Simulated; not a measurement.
# C: substituted relatives, part 3 of 4

The structure type of C is kept and its elements are changed: C → Pb; C → Ge. Wanted are volume, gap and formation energy of each.

DFT r2SCAN, scalar-relativistic, plane waves, PAW. The steps go on from the part before.

### 8 Rough relaxation on the coarse mesh (Ge)

Contents of input.yaml:

```yaml
crystal:
  lattice:
    - [1.6401349366, -2.8398457965, 0.0]
    - [1.6401349366, 2.8398457965, 0.0]
    - [0.0, 0.0, 9.5026754238]
  atoms:
    - { symbol: Ge, position: [0.0833249879, 0.9166750121, 0.7499218063] }
    - { symbol: Ge, position: [0.5833249879, 0.4166750121, 0.2500781937] }
    - { symbol: Ge, position: [0.9166750121, 0.0833249879, 0.2500781937] }
    - { symbol: Ge, position: [0.4166750121, 0.5833249879, 0.7499218063] }
basis:
  ecutwfc: 500
kpoints:
  mp_grid: { grid: [8, 8, 2] }
hamiltonian:
  xc: r2scan
scf:
  occupations: { method: gaussian, width: 0.1 }
output:
  forces: true
  stress: true
  eigenvalues: true
relax:
  adjacent_minimum: "off"
  f_tol: 0.05
  max_steps: 60
  cell: { stress_tol: 0.5 }
```

The run is started by

```bash
> dft run input.yaml --threads 1 --pin off --max-ram 2560MiB --backend cpu --events-out ev --progress --plain --runs-dir out
```

Log:

```text
Warning: RAYON_NUM_THREADS=1 ignored (pool sized by the plan → 1); use --threads N
Engine: dft, aarch64-unknown-linux-gnu
Pseudopotentials: kind: paw
Pseudopotential: Ge, paw, valence charge 14, recommended cutoff 500 eV (meta_gga), Ge.paw
Functional definition: r2SCAN
  parameter k0 = 0.174
  parameter k1 = 0.065
  parameter a1 = 4.9479
  exchange = r2scan_x(k0 = k0, k1 = k1, a1 = a1)
  correlation = r2scan_c
Crystal: 4 atoms, lattice volume = 88.522 Å³
Basis set: ecut = 500 eV, 2213 PW (Γ), exchange–correlation on 96×96×288 points (64 copies of the dense FFT grid, shifted against one another)
Bands: 34, of which v1, the nominal top of the filled ones, is band 28 counted from 1 (27 counted from 0)
Symmetry: 8 space group operations
Space group: Cmme (ITA 67), of the structure as read, at distance tolerance 4.5e-5 Å
k-points: 42 of 128
Non-local potential: Ge, projectors of the file, l = 0: 2, l = 1: 2, l = 2: 3, l = 3: 1
PAW form: soft (Blöchl's): semilocal exchange-correlation on the pseudo side does not see the compensation charge
PAW frozen core: Ge, regenerated for the run's functional (the file was generated under x = pbe(κ = 0.804, μ = 0.2195149727645171), c = pbe(β = 0.06672455060314922))
PAW one-centre angular grid: Ge, 590 points (default); XC on 160 Gauss nodes
Initial density: superposition of atomic densities (neutral atoms: chi_scale 0, normalization atom), corrected by the library's trained network
Initial wavefunctions: pseudopotential atomic-orbital guess
Functional: x = r2scan, c = r2scan; τ floored in thin density (d = 2e-4 eV/Å³)
SCF iter   1: F=—  HF=-17196.597809 eV  |F-HF|=—  |Δ(HF+E_count)|=         —  Δρ=6.89e-3  dr2=4.68e-2  dr2_τ=1.01e-1  ethr=1.77e-3  ⟨swp⟩=6.2  Hψ=5535  notcnv=0
preconditioner: auto → Resta (q_TF=auto, 2.528 Å⁻¹)  ε∞=2.3  [insulator: Δε(μ)=0.601 eV  Ē_g=25.633 eV  σ=0.100 eV  W_gap=1.00  n_scr=24 (ndim 8)  ℏωp=29.5 eV  f_vac=0.291  D(μ)=0.00/eV (n_scr^D=0)  ε∞_Penn≈2.3]
SCF iter   2: F=—  HF=-17196.670718 eV  |F-HF|=—  |Δ(HF+E_count)|=   7.29e-2  Δρ=3.06e-3  dr2=7.27e-3  dr2_τ=1.58e-4  ethr=8.36e-5  ⟨swp⟩=2.0  Hψ=3130  notcnv=0  defer=62
SCF iter   3: F=—  HF=-17196.671085 eV  |F-HF|=—  |Δ(HF+E_count)|=   3.66e-4  Δρ=1.57e-3  dr2=2.06e-3  dr2_τ=1.61e-5  ethr=1.30e-5  ⟨swp⟩=3.0  Hψ=2576  notcnv=0  defer=62
SCF iter   4: F=—  HF=-17196.671406 eV  |F-HF|=—  |Δ(HF+E_count)|=   3.21e-4  Δρ=1.50e-4  dr2=1.76e-5  dr2_τ=3.81e-7  ethr=3.68e-6  ⟨swp⟩=2.0  Hψ=1703  notcnv=0  defer=62
SCF iter   5: F=—  HF=-17196.671431 eV  |F-HF|=—  |Δ(HF+E_count)|=   2.55e-5  Δρ=3.29e-5  dr2=9.45e-7  dr2_τ=4.67e-8  ethr=3.14e-8  ⟨swp⟩=2.0  Hψ=2544  notcnv=0  defer=62
SCF iter   6: F=-17196.671433 eV  HF=-17196.671433 eV  |F-HF|=3.18e-8  |Δ(HF+E_count)|=   1.41e-6  Δρ=7.15e-6  dr2=3.67e-8  dr2_τ=1.01e-9  ethr=1.79e-10  ⟨swp⟩=10.3  Hψ=6840  notcnv=0
SCF 1 converged in 6 iterations: F = -17196.671433 eV  dr2 = 3.67e-8
relax step   1: F+E_penalty+E_count = -17196.67143259 eV  Δ(F+E_penalty+E_count) = +0.000e0 eV  max|allowed force component| = 3.316e-2 eV/Å  Δτ_max = 0.0000 Å  P = +89.838 GPa  Ω = 88.522 Å³  (6 SCF iters, dr2 threshold 1.00e-7 eV, accepted)
Crystal: 4 atoms, lattice volume = 97.325 Å³
Basis set: ecut = 500 eV, 2495 PW (Γ), exchange–correlation on 96×96×288 points (64 copies of the dense FFT grid, shifted against one another)
Initial density: handed on by an earlier stage of this run
Initial wavefunctions: those handed on with the density
iter 1 solved again at ethr=2.42e-4 eV; its pass at ethr=3.10e-3 eV (dr2=1.35e-1 eV) is discarded
SCF iter   1: F=—  HF=-17202.429774 eV  |F-HF|=—  |Δ(HF+E_count)|=         —  Δρ=8.89e-3  dr2=1.37e-1  dr2_τ=9.44e-2  ethr=2.42e-4  ⟨swp⟩=1.1  Hψ=7083  notcnv=0
preconditioner: auto → Resta (q_TF=auto, 2.488 Å⁻¹)  ε∞=2.3  [insulator: Δε(μ)=0.626 eV  Ē_g=24.623 eV  σ=0.100 eV  W_gap=1.00  n_scr=24 (ndim 8)  ℏωp=28.2 eV  f_vac=0.306  D(μ)=0.00/eV (n_scr^D=0)  ε∞_Penn≈2.3]
SCF iter   2: F=—  HF=-17202.536613 eV  |F-HF|=—  |Δ(HF+E_count)|=   1.07e-1  Δρ=5.21e-3  dr2=4.25e-2  dr2_τ=1.38e-4  ethr=2.42e-4  ⟨swp⟩=2.2  Hψ=2028  notcnv=0
SCF iter   3: F=—  HF=-17202.526304 eV  |F-HF|=—  |Δ(HF+E_count)|=   1.03e-2  Δρ=1.40e-3  dr2=1.88e-3  dr2_τ=5.84e-5  ethr=7.60e-5  ⟨swp⟩=2.9  Hψ=2856  notcnv=0
SCF iter   4: F=—  HF=-17202.524781 eV  |F-HF|=—  |Δ(HF+E_count)|=   1.52e-3  Δρ=5.23e-4  dr2=3.10e-4  dr2_τ=2.99e-6  ethr=3.35e-6  ⟨swp⟩=2.0  Hψ=2812  notcnv=0  defer=1
SCF iter   5: F=—  HF=-17202.524879 eV  |F-HF|=—  |Δ(HF+E_count)|=   9.78e-5  Δρ=1.19e-4  dr2=1.94e-5  dr2_τ=3.58e-7  ethr=5.54e-7  ⟨swp⟩=2.0  Hψ=1518  notcnv=0  defer=1
SCF iter   6: F=—  HF=-17202.524894 eV  |F-HF|=—  |Δ(HF+E_count)|=   1.53e-5  Δρ=4.43e-5  dr2=1.37e-6  dr2_τ=2.28e-8  ethr=3.47e-8  ⟨swp⟩=3.0  Hψ=2565  notcnv=0  defer=1
SCF iter   7: F=-17202.524895 eV  HF=-17202.524895 eV  |F-HF|=1.14e-8  |Δ(HF+E_count)|=   9.52e-7  Δρ=7.56e-6  dr2=4.58e-8  dr2_τ=7.54e-10  ethr=7.14e-10  ⟨swp⟩=8.0  Hψ=5615  notcnv=0
SCF 2 converged in 7 iterations: F = -17202.524895 eV  dr2 = 4.58e-8
relax step   2: F+E_penalty+E_count = -17202.52489519 eV  Δ(F+E_penalty+E_count) = -5.853e0 eV  max|allowed force component| = 1.047e-2 eV/Å  Δτ_max = 0.0002 Å  P = +53.880 GPa  Ω = 97.325 Å³  energy of the carried Pulay correction = -1.928e-3 eV  (7 SCF iters, dr2 threshold 4.00e-7 eV, accepted)
Crystal: 4 atoms, lattice volume = 106.496 Å³
Basis set: ecut = 500 eV, 2783 PW (Γ), exchange–correlation on 96×96×288 points (64 copies of the dense FFT grid, shifted against one another)
iter 1 solved again at ethr=1.88e-4 eV; its pass at ethr=3.10e-3 eV (dr2=1.05e-1 eV) is discarded
SCF iter   1: F=—  HF=-17206.002980 eV  |F-HF|=—  |Δ(HF+E_count)|=         —  Δρ=7.30e-3  dr2=1.07e-1  dr2_τ=7.31e-2  ethr=1.88e-4  ⟨swp⟩=1.2  Hψ=7059  notcnv=0
preconditioner: auto → Resta (q_TF=auto, 2.451 Å⁻¹)  ε∞=2.2  [insulator: Δε(μ)=0.517 eV  Ē_g=24.127 eV  σ=0.100 eV  W_gap=1.00  n_scr=36 (ndim 8)  ℏωp=26.9 eV  f_vac=0.299  D(μ)=0.00/eV (n_scr^D=0)  ε∞_Penn≈2.2]
SCF iter   2: F=—  HF=-17206.110787 eV  |F-HF|=—  |Δ(HF+E_count)|=   1.08e-1  Δρ=4.29e-3  dr2=3.33e-2  dr2_τ=9.51e-5  ethr=1.88e-4  ⟨swp⟩=2.2  Hψ=2027  notcnv=0
SCF iter   3: F=—  HF=-17206.103154 eV  |F-HF|=—  |Δ(HF+E_count)|=   7.63e-3  Δρ=1.13e-3  dr2=1.19e-3  dr2_τ=4.18e-5  ethr=5.94e-5  ⟨swp⟩=3.0  Hψ=2847  notcnv=0
SCF iter   4: F=—  HF=-17206.102093 eV  |F-HF|=—  |Δ(HF+E_count)|=   1.06e-3  Δρ=4.37e-4  dr2=2.18e-4  dr2_τ=2.37e-6  ethr=2.13e-6  ⟨swp⟩=2.0  Hψ=2740  notcnv=0  defer=5
SCF iter   5: F=—  HF=-17206.102176 eV  |F-HF|=—  |Δ(HF+E_count)|=   8.28e-5  Δρ=1.18e-4  dr2=2.22e-5  dr2_τ=2.64e-7  ethr=3.89e-7  ⟨swp⟩=2.0  Hψ=1499  notcnv=0  defer=5
SCF iter   6: F=—  HF=-17206.102189 eV  |F-HF|=—  |Δ(HF+E_count)|=   1.33e-5  Δρ=3.17e-5  dr2=7.33e-7  dr2_τ=1.33e-8  ethr=3.96e-8  ⟨swp⟩=3.0  Hψ=2576  notcnv=0  defer=5
SCF iter   7: F=-17206.102190 eV  HF=-17206.102190 eV  |F-HF|=9.43e-9  |Δ(HF+E_count)|=   5.59e-7  Δρ=7.70e-6  dr2=4.92e-8  dr2_τ=6.43e-10  ethr=7.14e-10  ⟨swp⟩=7.2  Hψ=5423  notcnv=0
SCF 3 converged in 7 iterations: F = -17206.102190 eV  dr2 = 4.92e-8
relax step   3: F+E_penalty+E_count = -17206.10218972 eV  Δ(F+E_penalty+E_count) = -3.577e0 eV  max|allowed force component| = 5.521e-3 eV/Å  Δτ_max = 0.0001 Å  P = +29.893 GPa  Ω = 106.496 Å³  energy of the carried Pulay correction = -3.740e-3 eV  (7 SCF iters, dr2 threshold 4.00e-7 eV, accepted)
[... 11 lines left out ...]
relax step   4: F+E_penalty+E_count = -17208.05628567 eV  Δ(F+E_penalty+E_count) = -1.954e0 eV  max|allowed force component| = 3.982e-3 eV/Å  Δτ_max = 0.0001 Å  P = +14.181 GPa  Ω = 115.889 Å³  energy of the carried Pulay correction = -5.413e-3 eV  (6 SCF iters, dr2 threshold 4.00e-7 eV, accepted)
[... 14 lines left out ...]
relax step   5: F+E_penalty+E_count = -17208.89324004 eV  Δ(F+E_penalty+E_count) = -8.370e-1 eV  max|allowed force component| = 1.529e-2 eV/Å  Δτ_max = 0.0003 Å  P = +4.388 GPa  Ω = 123.063 Å³  energy of the carried Pulay correction = -6.508e-3 eV  (8 SCF iters, dr2 threshold 4.00e-7 eV, accepted)
[... 10 lines left out ...]
relax step   6: F+E_penalty+E_count = -17209.04078345 eV  Δ(F+E_penalty+E_count) = -1.475e-1 eV  max|allowed force component| = 4.964e-2 eV/Å  Δτ_max = 0.0007 Å  P = +1.303 GPa  Ω = 123.507 Å³  energy of the carried Pulay correction = -6.448e-3 eV  (5 SCF iters, dr2 threshold 4.00e-7 eV, accepted)
[... 11 lines left out ...]
relax step   7: F+E_penalty+E_count = -17209.07499521 eV  Δ(F+E_penalty+E_count) = -3.421e-2 eV  max|allowed force component| = 2.698e-2 eV/Å  Δτ_max = 0.0005 Å  P = -0.486 GPa  Ω = 119.820 Å³  energy of the carried Pulay correction = -5.671e-3 eV  (6 SCF iters, dr2 threshold 4.00e-7 eV, accepted)
[... 11 lines left out ...]
relax step   8: F+E_penalty+E_count = -17209.07754248 eV  Δ(F+E_penalty+E_count) = -2.547e-3 eV  max|allowed force component| = 1.425e-2 eV/Å  Δτ_max = 0.0012 Å  P = -0.271 GPa  Ω = 118.141 Å³  energy of the carried Pulay correction = -5.354e-3 eV  (6 SCF iters, dr2 threshold 4.00e-7 eV, accepted)
Basis set: ecut = 500 eV, 3017 PW (Γ), exchange–correlation on 120×120×256 points (64 copies of the dense FFT grid, shifted against one another)
Initial wavefunctions: pseudopotential atomic-orbital guess (no wavefunctions were taken with the density)
iter 1 solved again at ethr=1.68e-6 eV; its pass at ethr=3.10e-3 eV (dr2=9.38e-4 eV) is discarded
SCF iter   1: F=—  HF=-17208.994216 eV  |F-HF|=—  |Δ(HF+E_count)|=         —  Δρ=4.80e-3  dr2=7.97e-4  dr2_τ=4.68e-5  ethr=1.68e-6  ⟨swp⟩=2.2  Hψ=8252  notcnv=0
preconditioner: auto → LDOS  [insulator: Δε(μ)=0.100 eV  Ē_g=23.159 eV  σ=0.100 eV  W_gap=0.51  n_scr=36 (ndim 8)  ℏωp=25.6 eV  f_vac=0.158  D(μ)=0.40/eV (n_scr^D=2)  ε∞_Penn≈2.2  β→1.0]
SCF iter   2: F=—  HF=-17209.114028 eV  |F-HF|=—  |Δ(HF+E_count)|=   1.20e-1  Δρ=3.73e-4  dr2=2.50e-4  dr2_τ=7.40e-7  ethr=1.42e-6  ⟨swp⟩=2.0  Hψ=2850  notcnv=0
SCF iter   3: F=—  HF=-17209.113818 eV  |F-HF|=—  |Δ(HF+E_count)|=   2.09e-4  Δρ=2.47e-4  dr2=1.76e-5  dr2_τ=4.66e-6  ethr=4.46e-7  ⟨swp⟩=2.0  Hψ=2607  notcnv=0
SCF iter   4: F=—  HF=-17209.113878 eV  |F-HF|=—  |Δ(HF+E_count)|=   5.98e-5  Δρ=3.98e-5  dr2=5.56e-7  dr2_τ=1.61e-7  ethr=3.14e-8  ⟨swp⟩=2.0  Hψ=2608  notcnv=0
SCF iter   5: F=—  HF=-17209.113881 eV  |F-HF|=—  |Δ(HF+E_count)|=   2.57e-6  Δρ=1.06e-5  dr2=6.08e-8  dr2_τ=8.62e-9  ethr=9.92e-10  ⟨swp⟩=2.0  Hψ=2610  notcnv=0
SCF iter   6: F=—  HF=-17209.113881 eV  |F-HF|=—  |Δ(HF+E_count)|=   1.51e-7  Δρ=2.39e-6  dr2=2.87e-8  dr2_τ=2.85e-10  ethr=1.09e-10  ⟨swp⟩=2.0  Hψ=2609  notcnv=0
SCF iter   7: F=-17209.113881 eV  HF=-17209.113881 eV  |F-HF|=5.09e-11  |Δ(HF+E_count)|=   3.07e-9  Δρ=4.33e-7  dr2=1.50e-10  dr2_τ=3.46e-12  ethr=7.14e-12  ⟨swp⟩=3.6  Hψ=5501  notcnv=0
SCF 9 converged in 7 iterations: F = -17209.113881 eV  dr2 = 1.50e-10
relax step   9: F+E_penalty+E_count = -17209.11388076 eV  Δ(F+E_penalty+E_count) = -3.634e-2 eV  max|allowed force component| = 1.440e-2 eV/Å  Δτ_max = 0.0000 Å  P = +0.238 GPa  Ω = 118.141 Å³  stress off target by 4.93e-1 GPa  SCF on the basis re-selected at this cell (its energy is not comparable with the rows above)  (7 SCF iters)
basis re-selected at this cell: Δ(F+E_penalty+E_count) = -3.634e-2 eV, ΔP = +0.509 GPa vs the last step (what re-selecting the basis moved, of the pressure what is left beyond the Pulay correction that the steps carried, after the strain that the cell walked since its last selection, with what the two solves' SCF thresholds leave and, on support functions, any second-order correction that the steps lacked; it is no measure of the basis error at this ecutwfc). The dense FFT grid was sized anew with the basis: this SCF ran on 30×30×64 points, the steps before it on 24×24×72, so part of this shift can come from that change (see relax.cell in the input reference). This SCF's stress stands 4.93e-1 GPa from its target on what of the cell is left free (relax.cell.stress_tol is 5.00e-1 GPa) and its largest allowed force component is 1.44e-2 eV/Å (relax.f_tol is 5.00e-2 eV/Å): within both
SCF converged after 7 iterations
Free energy (F): -17209.113881 eV
Harris-Foulkes:  -17209.113881 eV  (|F-HF|=5.09e-11)
Internal energy: -17209.111882 eV  (E = F + TS)
E sigma→0 (E₀):  -17209.112881 eV
Entropy (-TS):   -0.001999 eV (-0.500 meV/atom)
Fermi energy:    5.582954 eV
--- Per-component energies (eV) ---
  E_band       = -816.182258
  E_kinetic    = 441.077520
  E_local      = -11358.797113  (includes V_loc(G=0)·N_el)
  E_nonlocal   = 1679.196097
  E_hartree    = 4987.967037
  E_xc         = -273.811381
  E_vxc        = -268.523261  (∫ρ·V_xc dr)
  E_paw        = -8135.457375  (= ΣΔE_a)
  E_vpaw       = -1300.715808  (= ΣTr[D̂ρ^β])
  E_aug_tail   = 0.000064  (compensation charges beyond the density's cutoff)
  E_vtau       = 15.646425  (kinetic-family band-sum trace: ∫τ·v_τ [+ j·A + Jᵃ·Aᵃ] dr)
  E_ewald      = -4544.943668
  E_core_change = -4.343063  (= ΣΔE_core)
  E_smearing   = -0.001999  (= −TS)
  E_closure    = 0.000000  (closes the sum)
  Σ components = -17209.113881   (vs F -17209.113881, Δ=0.00e0)
--- Forces (eV/Å), atoms counted from 1 ---
  atom   1  Ge     0.00000000    -0.01440034     0.00020498
  atom   2  Ge     0.00000000    -0.01440034    -0.00020498
  atom   3  Ge     0.00000000     0.01440034    -0.00020498
  atom   4  Ge     0.00000000     0.01440034     0.00020498
  max |Σ_I F_I| component: 1.11e-16 eV/Å
--- Stress (GPa, compression-positive) ---
        0.493228       0.000000       0.000000
        0.000000       0.299752       0.000000
        0.000000       0.000000      -0.077837
  P = ⅓ Tr σ = 0.2384 GPa (2.384 kbar)
--- Band table (eV; the first three rows and the last of 42) ---
  k-point 0: bands = ["-20.3993", "-20.3980", "-20.3628", "-20.3628", "-20.3556", "-20.3556", "-20.3053", "-20.3052", "-20.3049", "-20.3043", "-20.1761", "-20.1760", "-20.1698", "-20.1697", "-20.1209", "-20.1206", "-20.1205", "-20.1205", "-20.0857", "-20.0850", "-7.4070", "-7.1448", "1.3007", "3.5102", "3.6407", "3.7357", "3.7911", "3.8146", "4.7012", "4.8404", "8.7391", "8.8702", "8.9519", "8.9856"]
  k-point 1: bands = ["-20.3987", "-20.3987", "-20.3628", "-20.3628", "-20.3556", "-20.3556", "-20.3051", "-20.3051", "-20.3047", "-20.3047", "-20.1760", "-20.1760", "-20.1697", "-20.1697", "-20.1208", "-20.1208", "-20.1205", "-20.1205", "-20.0853", "-20.0853", "-7.2812", "-7.2806", "2.2066", "2.2092", "3.7255", "3.7260", "3.7652", "3.7653", "4.7711", "4.7714", "8.8861", "8.8863", "8.8925", "8.8931"]
  k-point 2: bands = ["-20.4068", "-20.4059", "-20.3901", "-20.3901", "-20.3752", "-20.3750", "-20.3079", "-20.3079", "-20.3005", "-20.2999", "-20.1498", "-20.1498", "-20.1386", "-20.1386", "-20.1263", "-20.1262", "-20.1178", "-20.1178", "-20.0830", "-20.0822", "-7.2269", "-6.9673", "1.4935", "1.7560", "1.9270", "3.4182", "3.4188", "3.6815", "6.2861", "6.3405", "8.8665", "8.9156", "9.3458", "9.6404"]
  k-point 41: bands = ["-20.4989", "-20.4989", "-20.4851", "-20.4851", "-20.3700", "-20.3700", "-20.3234", "-20.3234", "-20.2661", "-20.2661", "-20.1661", "-20.1661", "-20.1210", "-20.1210", "-20.1031", "-20.1031", "-20.0224", "-20.0224", "-20.0125", "-20.0125", "-5.0999", "-5.0993", "-3.1714", "-3.1711", "2.0922", "2.0926", "4.4185", "4.4214", "5.8110", "5.8110", "6.6442", "6.6451", "12.4844", "12.4872"]
--- Relaxed structure (8 steps of the walk, 8 accepted, 1 SCFs on fresh bases) ---
  F+E_penalty+E_count = -17209.11388076 eV   max|allowed force component| = 1.440e-2 eV/Å   (the final SCF, on the basis selected at the relaxed cell)
  cell:  # Å, volume = 118.1406 Å³
    - [2.023563472905189, -3.4889222118893923, 0.0]
    - [2.023563472905189, 3.4889222118893923, 0.0]
    - [0.0, 0.0, 8.366833274830569]
  atoms:
    - { symbol: Ge, position: [0.08315147754151242, 0.9168485224584876, 0.7499263638963619] }
    - { symbol: Ge, position: [0.5831514775415124, 0.4168485224584876, 0.25007363610363814] }
    - { symbol: Ge, position: [0.9168485224584876, 0.08315147754151242, 0.25007363610363814] }
    - { symbol: Ge, position: [0.4168485224584876, 0.5831514775415124, 0.7499263638963619] }
```

Run time: 2.2 min. Hardware: 1 thread of Arm Neoverse V2, shared host; peak memory 0.69 GiB.

Relaxation path:

| step | energy from step 1 (eV/cell) | largest force component (eV/Å) | pressure (GPa) | volume (Å³) |
| --- | --- | --- | --- | --- |
| 1 | 0.0000 | 0.0332 | 89.84 | 88.52 |
| 2 | -5.8535 | 0.0105 | 53.88 | 97.32 |
| 3 | -9.4308 | 0.0055 | 29.89 | 106.50 |
| 4 | -11.3849 | 0.0040 | 14.18 | 115.89 |
| 5 | -12.2218 | 0.0153 | 4.39 | 123.06 |
| 6 | -12.3694 | 0.0496 | 1.30 | 123.51 |
| 7 | -12.4036 | 0.0270 | -0.49 | 119.82 |
| 8 | -12.4061 | 0.0143 | -0.27 | 118.14 |
| 9 | -12.4424 | 0.0144 | 0.24 | 118.14 |

Step 1 is the start. Step 9 repeats the geometry before it on a plane-wave basis chosen anew for that cell, so its energy need not be comparable with the rows above.

Lengths and angles in the start's conventional setting:

|  | before | after | change |
| --- | --- | --- | --- |
| a (Å) | 3.280 | 4.047 | +23.4 % |
| b (Å) | 5.680 | 6.978 | +22.9 % |
| c (Å) | 9.503 | 8.367 | -12.0 % |
| volume (Å³/atom) | 22.13 | 29.54 | +33.5 % |
| shortest distance (Å) | 1.893 | 2.328 | +23.0 % |
| space group (0.01 Å) | Fmmm | Fmmm | same |

The run keeps the 8 symmetry operations of the start, so it could not have lowered the symmetry.

(Continued in part 4 of 4.)
